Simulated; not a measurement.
# Na3BiH6: a trial structure relaxed

The task: take a trial cell of Na3BiH6 to zero force and stress.

Program: an electronic-structure code. Level of theory: DFT PBE, scalar-relativistic, plane waves, PAW. These are calculated values, not measurements.

### 1 The system as given

Symmetry: Fm-3m, No. 225, cubic system. The conventional cell has a = 8.331 Å, b = 8.331 Å, c = 8.331 Å, α = 90.00°, β = 90.00°, γ = 90.00°. Around Na (site symmetry -43m) lie 12 H at 2.95 Å. Na (site symmetry m-3m) is surrounded by 6 H at 2.24 Å. Bi (site symmetry m-3m) is surrounded by 6 H at 1.93 Å. Around H (site symmetry 4mm) lie 1 Bi at 1.93 Å and 1 Na at 2.24 Å.

Structure file:

```
CELL_PARAMETERS angstrom
0.00000 4.16533 4.16533
4.16533 0.00000 4.16533
4.16533 4.16533 0.00000
ATOMIC_POSITIONS crystal
Na 0.75000 0.75000 0.75000
Na 0.25000 0.25000 0.25000
Na 0.50000 0.50000 0.50000
Bi 0.00000 0.00000 0.00000
H 0.76883 0.23117 0.23117
H 0.23117 0.23117 0.76883
H 0.23117 0.76883 0.76883
H 0.23117 0.76883 0.23117
H 0.76883 0.23117 0.76883
H 0.76883 0.76883 0.23117
```

The cell is invented: species swapped into a database cell of K3YF6 (Fm-3m, No. 225), with Na on the K sites, Bi on the Y sites and H on the F sites. Its size is a rough estimate.

### 2 The guess as it stands, on a coarse mesh

File input.yaml:

```yaml
crystal:
  lattice:
    - [0.0, 4.16533238, 4.16533238]
    - [4.16533238, 0.0, 4.16533238]
    - [4.16533238, 4.16533238, 0.0]
  atoms:
    - { symbol: Na, position: [0.75, 0.75, 0.75] }
    - { symbol: Na, position: [0.25, 0.25, 0.25] }
    - { symbol: Na, position: [0.5, 0.5, 0.5] }
    - { symbol: Bi, position: [0.0, 0.0, 0.0] }
    - { symbol: H, position: [0.76883399, 0.23116601, 0.23116601] }
    - { symbol: H, position: [0.23116601, 0.23116601, 0.76883399] }
    - { symbol: H, position: [0.23116601, 0.76883399, 0.76883399] }
    - { symbol: H, position: [0.23116601, 0.76883399, 0.23116601] }
    - { symbol: H, position: [0.76883399, 0.23116601, 0.76883399] }
    - { symbol: H, position: [0.76883399, 0.76883399, 0.23116601] }
basis:
  ecutwfc: 420
kpoints:
  mp_grid: { grid: [4, 4, 4] }
hamiltonian:
  xc: pbe
scf:
  occupations: { method: gaussian, width: 0.1 }
  lower_state_search: "off"
output:
  forces: true
  stress: true
  eigenvalues: true
```

Command:

```sh
$ dft run input.yaml --threads 1 --pin off --max-ram 2048MiB --backend cpu --events-out ev --progress --plain --runs-dir out
```

The log of the run, shortened:

```text
Warning: RAYON_NUM_THREADS=1 ignored (pool sized by the plan → 1); use --threads N
[...]
Pseudopotentials: kind: paw
Pseudopotential: Na, paw, valence charge 9, recommended cutoff 420 eV (normal), Na.paw
Pseudopotential: Bi, paw, valence charge 15, recommended cutoff 420 eV (normal), Bi.paw
Pseudopotential: H, paw, valence charge 1, recommended cutoff 420 eV (normal), H.paw
Functional definition: PBE
[...]
Crystal: 10 atoms, lattice volume = 144.537 Å³
Basis set: ecut = 420 eV, 2741 PW (Γ), exchange–correlation on 80×80×80 points (8 copies of the dense FFT grid, shifted against one another)
Bands: 34, of which v1, the nominal top of the filled ones, is band 24 counted from 1 (23 counted from 0)
Symmetry: 48 space group operations
[...]
Entropy (-TS):   -0.001209 eV (-0.121 meV/atom)
Fermi energy:    5.049299 eV
[...]
--- Forces (eV/Å), atoms counted from 1 ---
  atom   1  Na     0.00000000    -0.00000000    -0.00000000
  atom   2  Na    -0.00000000     0.00000000    -0.00000000
  atom   3  Na     0.00000000     0.00000000    -0.00000000
  atom   4  Bi    -0.00000000     0.00000000    -0.00000000
  atom   5  H      1.27757073     0.00000000     0.00000000
  atom   6  H      0.00000000     0.00000000     1.27757073
  atom   7  H     -1.27757073    -0.00000000    -0.00000000
  atom   8  H     -0.00000000     1.27757073    -0.00000000
[...]
--- Stress (GPa, compression-positive) ---
        6.985854       0.000000       0.000000
        0.000000       6.985854      -0.000000
       -0.000000       0.000000       6.985854
  P = ⅓ Tr σ = 6.9859 GPa (69.859 kbar)
--- Band table (eV; the first three rows and the last of 8) ---
[...]
```

Run time: 2.9 s. Hardware: 1 thread of Arm Neoverse V1, shared host; peak memory 0.36 GiB.

From the probe: pressure 7.0 GPa, largest force 1.28 eV/Å, gap on this mesh 0.24 eV. A cheap, loose relaxation comes first.

### 3 Coarse relaxation

input.yaml, as its differences from that of step 2:

```diff
@@ -29 +29,6 @@
   eigenvalues: true
+relax:
+  adjacent_minimum: "off"
+  f_tol: 0.04
+  max_steps: 70
+  cell: { stress_tol: 0.4 }
```

Command:

```sh
$ dft run input.yaml --threads 1 --pin off --max-ram 2048MiB --backend cpu --events-out ev --progress --plain --runs-dir out
```

The log of the run:

```text
Warning: RAYON_NUM_THREADS=1 ignored (pool sized by the plan → 1); use --threads N
Engine: dft, aarch64-unknown-linux-gnu
[... 5 set-up lines as earlier in the session ...]
  parameter kappa = 0.804
  parameter beta = 0.06672455060314922
  exchange = pbe_x(kappa = kappa, mu = beta*pi^2/3)
  correlation = pbe_c(beta = beta)
Crystal: 10 atoms, lattice volume = 144.537 Å³
Basis set: ecut = 420 eV, 2741 PW (Γ), exchange–correlation on 80×80×80 points (8 copies of the dense FFT grid, shifted against one another)
Bands: 34, of which v1, the nominal top of the filled ones, is band 24 counted from 1 (23 counted from 0)
[... 1 set-up line as earlier in the session ...]
Space group: Fm-3m (ITA 225), of the structure as read, at distance tolerance 5.2e-5 Å
k-points: 8 of 64
Non-local potential: Na, projectors of the file, l = 0: 3, l = 1: 2, l = 2: 1
Non-local potential: Bi, projectors of the file, l = 0: 2, l = 1: 2, l = 2: 2, l = 3: 2
Non-local potential: H, projectors of the file, l = 0: 2, l = 1: 1
PAW form: soft (Blöchl's): semilocal exchange-correlation on the pseudo side does not see the compensation charge
PAW one-centre angular grid: Na, 110 points (default); XC on 64 Gauss nodes
PAW one-centre angular grid: Bi, 590 points (default); XC on 64 Gauss nodes
PAW one-centre angular grid: H, 110 points (default); XC on 64 Gauss nodes
Initial density: superposition of atomic densities (neutral atoms: chi_scale 0, normalization atom), corrected by the library's trained network
Initial wavefunctions: pseudopotential atomic-orbital guess
Functional: x = pbe(κ = 0.804, μ = 0.2195149727645171), c = pbe(β = 0.06672455060314922)
SCF iter   1: F=—  HF=-16948.564070 eV  |F-HF|=—  |Δ(HF+E_count)|=         —  Δρ=2.19e-3  dr2=6.13e-3  ethr=1.77e-3  ⟨swp⟩=7.5  Hψ=1312  notcnv=0
preconditioner: auto → Resta (q_TF=auto, 2.270 Å⁻¹)  ε∞=2.8  [insulator: Δε(μ)=0.255 eV  Ē_g=8.059 eV  σ=0.100 eV  W_gap=0.93  n_scr=26 (ndim 8)  ℏωp=10.7 eV  f_vac=0.000  D(μ)=0.21/eV (n_scr^D=0)  ε∞_Penn≈2.8]
SCF iter   2: F=—  HF=-16948.563946 eV  |F-HF|=—  |Δ(HF+E_count)|=   1.23e-4  Δρ=1.20e-3  dr2=2.15e-3  ethr=1.28e-5  ⟨swp⟩=2.9  Hψ=523  notcnv=0  defer=1
SCF iter   3: F=—  HF=-16948.564561 eV  |F-HF|=—  |Δ(HF+E_count)|=   6.15e-4  Δρ=3.30e-4  dr2=1.05e-4  ethr=4.47e-6  ⟨swp⟩=2.0  Hψ=410  notcnv=0  defer=1
SCF iter   4: F=—  HF=-16948.564553 eV  |F-HF|=—  |Δ(HF+E_count)|=   7.81e-6  Δρ=6.69e-5  dr2=6.69e-6  ethr=2.19e-7  ⟨swp⟩=2.0  Hψ=424  notcnv=0  defer=1
SCF iter   5: F=—  HF=-16948.564607 eV  |F-HF|=—  |Δ(HF+E_count)|=   5.41e-5  Δρ=2.31e-5  dr2=8.35e-7  ethr=1.39e-8  ⟨swp⟩=2.1  Hψ=317  notcnv=0  defer=1
SCF iter   6: F=-16948.564608 eV  HF=-16948.564608 eV  |F-HF|=5.94e-9  |Δ(HF+E_count)|=   1.02e-6  Δρ=3.79e-6  dr2=2.75e-8  ethr=2.08e-10  ⟨swp⟩=8.8  Hψ=1245  notcnv=0
SCF 1 converged in 6 iterations: F = -16948.564608 eV  dr2 = 2.75e-8
relax step   1: F+E_penalty+E_count = -16948.56460823 eV  Δ(F+E_penalty+E_count) = +0.000e0 eV  max|allowed force component| = 1.278e0 eV/Å  Δτ_max = 0.0000 Å  P = +6.986 GPa  Ω = 144.537 Å³  (6 SCF iters, dr2 threshold 1.00e-7 eV, accepted)
Crystal: 10 atoms, lattice volume = 159.459 Å³
Basis set: ecut = 420 eV, 3119 PW (Γ), exchange–correlation on 80×80×80 points (8 copies of the dense FFT grid, shifted against one another)
Initial density: handed on by an earlier stage of this run
Initial wavefunctions: those handed on with the density
iter 1 solved again at ethr=5.81e-4 eV; its pass at ethr=3.10e-3 eV (dr2=2.79e-1 eV) is discarded
SCF iter   1: F=—  HF=-16949.258541 eV  |F-HF|=—  |Δ(HF+E_count)|=         —  Δρ=1.38e-2  dr2=2.72e-1  ethr=5.81e-4  ⟨swp⟩=1.0  Hψ=1457  notcnv=0
preconditioner: auto → Resta (q_TF=auto, 2.234 Å⁻¹)  ε∞=2.7  [insulator: Δε(μ)=1.345 eV  Ē_g=8.454 eV  σ=0.100 eV  W_gap=1.00  n_scr=26 (ndim 8)  ℏωp=11.0 eV  f_vac=0.000  D(μ)=0.00/eV (n_scr^D=0)  ε∞_Penn≈2.7]
SCF iter   2: F=—  HF=-16949.219940 eV  |F-HF|=—  |Δ(HF+E_count)|=   3.86e-2  Δρ=7.25e-3  dr2=6.27e-2  ethr=5.66e-4  ⟨swp⟩=2.0  Hψ=338  notcnv=0
SCF iter   3: F=—  HF=-16949.217281 eV  |F-HF|=—  |Δ(HF+E_count)|=   2.66e-3  Δρ=7.89e-4  dr2=6.80e-4  ethr=1.31e-4  ⟨swp⟩=2.0  Hψ=328  notcnv=0
SCF iter   4: F=—  HF=-16949.217627 eV  |F-HF|=—  |Δ(HF+E_count)|=   3.45e-4  Δρ=1.73e-4  dr2=5.52e-5  ethr=1.42e-6  ⟨swp⟩=2.0  Hψ=323  notcnv=0
SCF iter   5: F=—  HF=-16949.217673 eV  |F-HF|=—  |Δ(HF+E_count)|=   4.68e-5  Δρ=4.22e-5  dr2=2.82e-6  ethr=1.15e-7  ⟨swp⟩=2.0  Hψ=328  notcnv=0
SCF iter   6: F=-16949.217676 eV  HF=-16949.217676 eV  |F-HF|=1.80e-7  |Δ(HF+E_count)|=   3.19e-6  Δρ=1.93e-5  dr2=3.12e-7  ethr=2.08e-9  ⟨swp⟩=8.1  Hψ=1272  notcnv=0
SCF 2 converged in 6 iterations: F = -16949.217676 eV  dr2 = 3.12e-7
relax step   2: F+E_penalty+E_count = -16949.21767632 eV  Δ(F+E_penalty+E_count) = -6.531e-1 eV  max|allowed force component| = 4.853e-1 eV/Å  Δτ_max = 0.1960 Å  P = -0.233 GPa  Ω = 159.459 Å³  energy of the carried Pulay correction = -7.645e-3 eV  (6 SCF iters, dr2 threshold 1.00e-6 eV, accepted)
Crystal: 10 atoms, lattice volume = 160.472 Å³
iter 1 solved again at ethr=7.99e-5 eV; its pass at ethr=3.10e-3 eV (dr2=3.83e-2 eV) is discarded
SCF iter   1: F=—  HF=-16949.339743 eV  |F-HF|=—  |Δ(HF+E_count)|=         —  Δρ=4.02e-3  dr2=3.90e-2  ethr=7.99e-5  ⟨swp⟩=1.0  Hψ=1072  notcnv=0
preconditioner: auto → Resta (q_TF=auto, 2.231 Å⁻¹)  ε∞=2.9  [insulator: Δε(μ)=1.245 eV  Ē_g=7.451 eV  σ=0.100 eV  W_gap=1.00  n_scr=26 (ndim 8)  ℏωp=10.2 eV  f_vac=0.003  D(μ)=0.00/eV (n_scr^D=0)  ε∞_Penn≈2.9]
SCF iter   2: F=—  HF=-16949.330666 eV  |F-HF|=—  |Δ(HF+E_count)|=   9.08e-3  Δρ=1.91e-3  dr2=6.79e-3  ethr=7.99e-5  ⟨swp⟩=2.0  Hψ=295  notcnv=0
SCF iter   3: F=—  HF=-16949.329028 eV  |F-HF|=—  |Δ(HF+E_count)|=   1.64e-3  Δρ=2.69e-4  dr2=9.79e-5  ethr=1.42e-5  ⟨swp⟩=2.0  Hψ=308  notcnv=0
SCF iter   4: F=—  HF=-16949.328975 eV  |F-HF|=—  |Δ(HF+E_count)|=   5.30e-5  Δρ=4.38e-5  dr2=6.11e-6  ethr=2.04e-7  ⟨swp⟩=2.0  Hψ=318  notcnv=0
SCF iter   5: F=-16949.328974 eV  HF=-16949.328974 eV  |F-HF|=1.07e-7  |Δ(HF+E_count)|=   9.84e-7  Δρ=1.15e-5  dr2=3.16e-7  ethr=2.08e-9  ⟨swp⟩=7.8  Hψ=1247  notcnv=0
SCF 3 converged in 5 iterations: F = -16949.328974 eV  dr2 = 3.16e-7
relax step   3: F+E_penalty+E_count = -16949.32897395 eV  Δ(F+E_penalty+E_count) = -1.113e-1 eV  max|allowed force component| = 9.961e-2 eV/Å  Δτ_max = 0.0613 Å  P = +0.348 GPa  Ω = 160.472 Å³  energy of the carried Pulay correction = -8.137e-3 eV  (5 SCF iters, dr2 threshold 1.00e-6 eV, accepted)
Crystal: 10 atoms, lattice volume = 163.058 Å³
Basis set: ecut = 420 eV, 3143 PW (Γ), exchange–correlation on 80×80×80 points (8 copies of the dense FFT grid, shifted against one another)
iter 1 solved again at ethr=1.80e-5 eV; its pass at ethr=3.10e-3 eV (dr2=8.65e-3 eV) is discarded
SCF iter   1: F=—  HF=-16949.341224 eV  |F-HF|=—  |Δ(HF+E_count)|=         —  Δρ=1.73e-3  dr2=9.08e-3  ethr=1.80e-5  ⟨swp⟩=1.8  Hψ=1247  notcnv=0
preconditioner: auto → Resta (q_TF=auto, 2.225 Å⁻¹)  ε∞=2.9  [insulator: Δε(μ)=1.207 eV  Ē_g=7.401 eV  σ=0.100 eV  W_gap=1.00  n_scr=26 (ndim 8)  ℏωp=10.1 eV  f_vac=0.003  D(μ)=0.00/eV (n_scr^D=0)  ε∞_Penn≈2.9]
SCF iter   2: F=—  HF=-16949.338893 eV  |F-HF|=—  |Δ(HF+E_count)|=   2.33e-3  Δρ=7.16e-4  dr2=1.35e-3  ethr=1.80e-5  ⟨swp⟩=2.0  Hψ=296  notcnv=0
SCF iter   3: F=—  HF=-16949.338550 eV  |F-HF|=—  |Δ(HF+E_count)|=   3.43e-4  Δρ=1.21e-4  dr2=3.19e-5  ethr=2.82e-6  ⟨swp⟩=2.0  Hψ=310  notcnv=0
SCF iter   4: F=—  HF=-16949.338494 eV  |F-HF|=—  |Δ(HF+E_count)|=   5.59e-5  Δρ=2.53e-5  dr2=2.57e-6  ethr=6.64e-8  ⟨swp⟩=2.0  Hψ=318  notcnv=0
SCF iter   5: F=-16949.338494 eV  HF=-16949.338494 eV  |F-HF|=4.00e-8  |Δ(HF+E_count)|=   2.82e-7  Δρ=9.48e-6  dr2=1.23e-7  ethr=1.29e-9  ⟨swp⟩=7.1  Hψ=1217  notcnv=0
SCF 4 converged in 5 iterations: F = -16949.338494 eV  dr2 = 1.23e-7
relax step   4: F+E_penalty+E_count = -16949.33849422 eV  Δ(F+E_penalty+E_count) = -9.520e-3 eV  max|allowed force component| = 1.108e-3 eV/Å  Δτ_max = 0.0207 Å  P = +0.192 GPa  Ω = 163.058 Å³  energy of the carried Pulay correction = -9.379e-3 eV  (5 SCF iters, dr2 threshold 6.20e-7 eV, accepted)
Basis set: ecut = 420 eV, 3143 PW (Γ), exchange–correlation on 90×90×90 points (8 copies of the dense FFT grid, shifted against one another)
Initial wavefunctions: pseudopotential atomic-orbital guess (no wavefunctions were taken with the density)
iter 1 solved again at ethr=2.46e-7 eV; its pass at ethr=3.10e-3 eV (dr2=1.18e-4 eV) is discarded
SCF iter   1: F=—  HF=-16949.324176 eV  |F-HF|=—  |Δ(HF+E_count)|=         —  Δρ=7.51e-4  dr2=7.68e-5  ethr=2.46e-7  ⟨swp⟩=3.0  Hψ=1859  notcnv=0
preconditioner: auto → Resta (q_TF=auto, 2.225 Å⁻¹)  ε∞=2.8  [insulator: Δε(μ)=1.221 eV  Ē_g=7.408 eV  σ=0.100 eV  W_gap=1.00  n_scr=26 (ndim 8)  ℏωp=10.1 eV  f_vac=0.001  D(μ)=0.00/eV (n_scr^D=0)  ε∞_Penn≈2.8]
SCF iter   2: F=—  HF=-16949.344126 eV  |F-HF|=—  |Δ(HF+E_count)|=   1.99e-2  Δρ=3.67e-4  dr2=7.23e-6  ethr=1.60e-7  ⟨swp⟩=2.0  Hψ=440  notcnv=0
SCF iter   3: F=—  HF=-16949.349352 eV  |F-HF|=—  |Δ(HF+E_count)|=   5.23e-3  Δρ=1.43e-4  dr2=2.96e-6  ethr=1.51e-8  ⟨swp⟩=2.0  Hψ=440  notcnv=0
SCF iter   4: F=—  HF=-16949.350072 eV  |F-HF|=—  |Δ(HF+E_count)|=   7.19e-4  Δρ=6.18e-5  dr2=9.25e-7  ethr=6.17e-9  ⟨swp⟩=2.0  Hψ=440  notcnv=0
SCF iter   5: F=—  HF=-16949.350220 eV  |F-HF|=—  |Δ(HF+E_count)|=   1.49e-4  Δρ=1.38e-5  dr2=9.35e-8  ethr=1.93e-9  ⟨swp⟩=2.0  Hψ=440  notcnv=0
SCF iter   6: F=-16949.350227 eV  HF=-16949.350227 eV  |F-HF|=9.33e-8  |Δ(HF+E_count)|=   6.92e-6  Δρ=1.82e-6  dr2=4.53e-9  ethr=1.33e-11  ⟨swp⟩=5.2  Hψ=1270  notcnv=0
SCF 5 converged in 6 iterations: F = -16949.350227 eV  dr2 = 4.53e-9
relax step   5: F+E_penalty+E_count = -16949.35022735 eV  Δ(F+E_penalty+E_count) = -1.173e-2 eV  max|allowed force component| = 1.471e-3 eV/Å  Δτ_max = 0.0000 Å  P = +0.240 GPa  Ω = 163.058 Å³  stress off target by 2.40e-1 GPa  SCF on the basis re-selected at this cell (its energy is not comparable with the rows above)  (6 SCF iters)
basis re-selected at this cell: Δ(F+E_penalty+E_count) = -1.173e-2 eV, ΔP = +0.048 GPa vs the last step (what re-selecting the basis moved, of the pressure what is left beyond the Pulay correction that the steps carried, after the strain that the cell walked since its last selection, with what the two solves' SCF thresholds leave and, on support functions, any second-order correction that the steps lacked; it is no measure of the basis error at this ecutwfc). The dense FFT grid was sized anew with the basis: this SCF ran on 45×45×45 points, the steps before it on 40×40×40, so part of this shift can come from that change (see relax.cell in the input reference). This SCF's stress stands 2.40e-1 GPa from its target on what of the cell is left free (relax.cell.stress_tol is 4.00e-1 GPa) and its largest allowed force component is 1.47e-3 eV/Å (relax.f_tol is 4.00e-2 eV/Å): within both
SCF converged after 6 iterations
Free energy (F): -16949.350227 eV
Harris-Foulkes:  -16949.350227 eV  (|F-HF|=9.33e-8)
Internal energy: -16949.350227 eV  (E = F + TS)
E sigma→0 (E₀):  -16949.350227 eV
Fermi energy:    3.759425 eV
--- Per-component energies (eV) ---
  E_band       = -897.370182
  E_kinetic    = 741.136528
  E_local      = -6055.510720  (includes V_loc(G=0)·N_el)
  E_nonlocal   = 914.907637
  E_hartree    = 2136.533254
  E_xc         = -321.683064
  E_vxc        = -363.224105  (∫ρ·V_xc dr)
  E_paw        = -11454.271259  (= ΣΔE_a)
  E_vpaw       = -407.739913  (= ΣTr[D̂ρ^β])
  E_aug_tail   = -0.007035  (compensation charges beyond the density's cutoff)
  E_ewald      = -2910.455568
  E_smearing   = -0.000000  (= −TS)
  E_closure    = -0.000000  (closes the sum)
  Σ components = -16949.350227   (vs F -16949.350227, Δ=0.00e0)
--- Forces (eV/Å), atoms counted from 1 ---
  atom   1  Na     0.00000000    -0.00000000     0.00000000
  atom   2  Na    -0.00000000     0.00000000    -0.00000000
  atom   3  Na     0.00000000    -0.00000000    -0.00000000
  atom   4  Bi    -0.00000000     0.00000000    -0.00000000
  atom   5  H     -0.00147122     0.00000000     0.00000000
  atom   6  H      0.00000000    -0.00000000    -0.00147122
  atom   7  H      0.00147122    -0.00000000    -0.00000000
  atom   8  H     -0.00000000    -0.00147122    -0.00000000
  atom   9  H      0.00000000     0.00147122     0.00000000
  atom  10  H     -0.00000000     0.00000000     0.00147122
  max |Σ_I F_I| component: 3.63e-18 eV/Å
--- Stress (GPa, compression-positive) ---
        0.239628      -0.000000      -0.000000
       -0.000000       0.239628      -0.000000
       -0.000000      -0.000000       0.239628
  P = ⅓ Tr σ = 0.2396 GPa (2.396 kbar)
--- Band table (eV; the first three rows and the last of 8) ---
  k-point 0: bands = ["-50.1637", "-50.1636", "-48.2364", "-22.0729", "-22.0729", "-22.0729", "-22.0702", "-22.0702", "-22.0702", "-20.1665", "-20.1665", "-20.1665", "-19.7310", "-19.7310", "-19.7278", "-19.7278", "-19.7278", "-8.3178", "-1.1344", "-1.1344", "-1.1344", "0.2336", "1.5294", "1.5294", "5.5540", "5.5540", "5.5540", "5.6974", "5.6974", "5.6974", "7.3424", "8.0293", "11.8445", "12.1571"]
  k-point 1: bands = ["-50.1637", "-50.1636", "-48.2364", "-22.0725", "-22.0725", "-22.0725", "-22.0707", "-22.0706", "-22.0706", "-20.1666", "-20.1666", "-20.1665", "-19.7309", "-19.7309", "-19.7279", "-19.7278", "-19.7278", "-8.2769", "-1.8003", "-1.1054", "-1.1054", "1.1493", "1.2556", "1.2556", "4.9788", "5.4145", "6.1366", "6.1366", "6.3034", "6.3034", "7.9937", "8.8577", "10.0058", "10.0058"]
  k-point 2: bands = ["-50.1636", "-50.1636", "-48.2364", "-22.0717", "-22.0716", "-22.0716", "-22.0716", "-22.0715", "-22.0715", "-20.1667", "-20.1667", "-20.1666", "-19.7307", "-19.7307", "-19.7279", "-19.7278", "-19.7278", "-8.2347", "-2.2035", "-1.0718", "-1.0718", "1.0167", "1.0167", "1.7972", "4.6573", "6.1806", "6.2145", "7.0828", "7.0828", "7.2959", "7.2959", "8.1034", "8.1034", "11.1619"]
  k-point 7: bands = ["-50.1636", "-50.1636", "-48.2364", "-22.0735", "-22.0734", "-22.0716", "-22.0716", "-22.0698", "-22.0697", "-20.1666", "-20.1665", "-20.1665", "-19.7311", "-19.7308", "-19.7279", "-19.7279", "-19.7277", "-8.2112", "-1.6161", "-1.5909", "-1.5909", "0.5200", "1.1863", "2.9720", "5.1837", "5.1837", "6.4058", "6.5814", "6.5814", "8.1472", "8.1472", "9.0492", "9.3591", "9.3817"]
--- Relaxed structure (4 steps of the walk, 4 accepted, 1 SCFs on fresh bases) ---
  F+E_penalty+E_count = -16949.35022735 eV   max|allowed force component| = 1.471e-3 eV/Å   (the final SCF, on the basis selected at the relaxed cell)
  cell:  # Å, volume = 163.0583 Å³
    - [-3.280145746176537e-34, 4.336150347670716, 4.336150347670716]
    - [4.336150347670716, 4.840603431250811e-34, 4.336150347670716]
    - [4.336150347670716, 4.336150347670716, -4.872449506456408e-34]
  atoms:
    - { symbol: Na, position: [0.75, 0.75, 0.75] }
    - { symbol: Na, position: [0.24999999999999997, 0.24999999999999997, 0.24999999999999997] }
    - { symbol: Na, position: [0.49999999999999994, 0.49999999999999994, 0.49999999999999994] }
    - { symbol: Bi, position: [-1.6242212959508228e-18, -1.0411674974043814e-18, 6.247004984426214e-19] }
    - { symbol: H, position: [0.7551570631513174, 0.24484293684868247, 0.24484293684868247] }
    - { symbol: H, position: [0.2448429368486825, 0.2448429368486825, 0.7551570631513174] }
    - { symbol: H, position: [0.24484293684868275, 0.7551570631513171, 0.7551570631513171] }
    - { symbol: H, position: [0.24484293684868247, 0.7551570631513174, 0.24484293684868247] }
    - { symbol: H, position: [0.7551570631513171, 0.24484293684868275, 0.7551570631513171] }
    - { symbol: H, position: [0.7551570631513171, 0.7551570631513171, 0.24484293684868275] }
```

It took 14 s on 1 thread of Arm Neoverse V1, shared host; peak memory 0.41 GiB.

Step by step:

| step | E - E(step 1) (eV/cell) | largest force component (eV/Å) | pressure (GPa) | volume (Å³) |
| --- | --- | --- | --- | --- |
| 1 | 0.0000 | 1.2776 | 6.99 | 144.54 |
| 2 | -0.6531 | 0.4853 | -0.23 | 159.46 |
| 3 | -0.7644 | 0.0996 | 0.35 | 160.47 |
| 4 | -0.7739 | 0.0011 | 0.19 | 163.06 |
| 5 | -0.7856 | 0.0015 | 0.24 | 163.06 |

Step 1 is the start. Step 5 repeats the geometry before it on a plane-wave basis chosen anew for that cell, so its energy need not be comparable with the rows above.

Lengths and angles in the start's conventional setting:

|  | before | after | change |
| --- | --- | --- | --- |
| a (Å) | 8.331 | 8.672 | +4.1 % |
| b (Å) | 8.331 | 8.672 | +4.1 % |
| c (Å) | 8.331 | 8.672 | +4.1 % |
| volume (Å³/atom) | 14.45 | 16.31 | +12.8 % |
| shortest distance (Å) | 1.926 | 2.123 | +10.3 % |
| space group (0.01 Å) | Fm-3m | Fm-3m | same |

Forces and stress were held to the start's 48 operations: a distortion of lower symmetry was not tested.

[end of part 1 of 3]
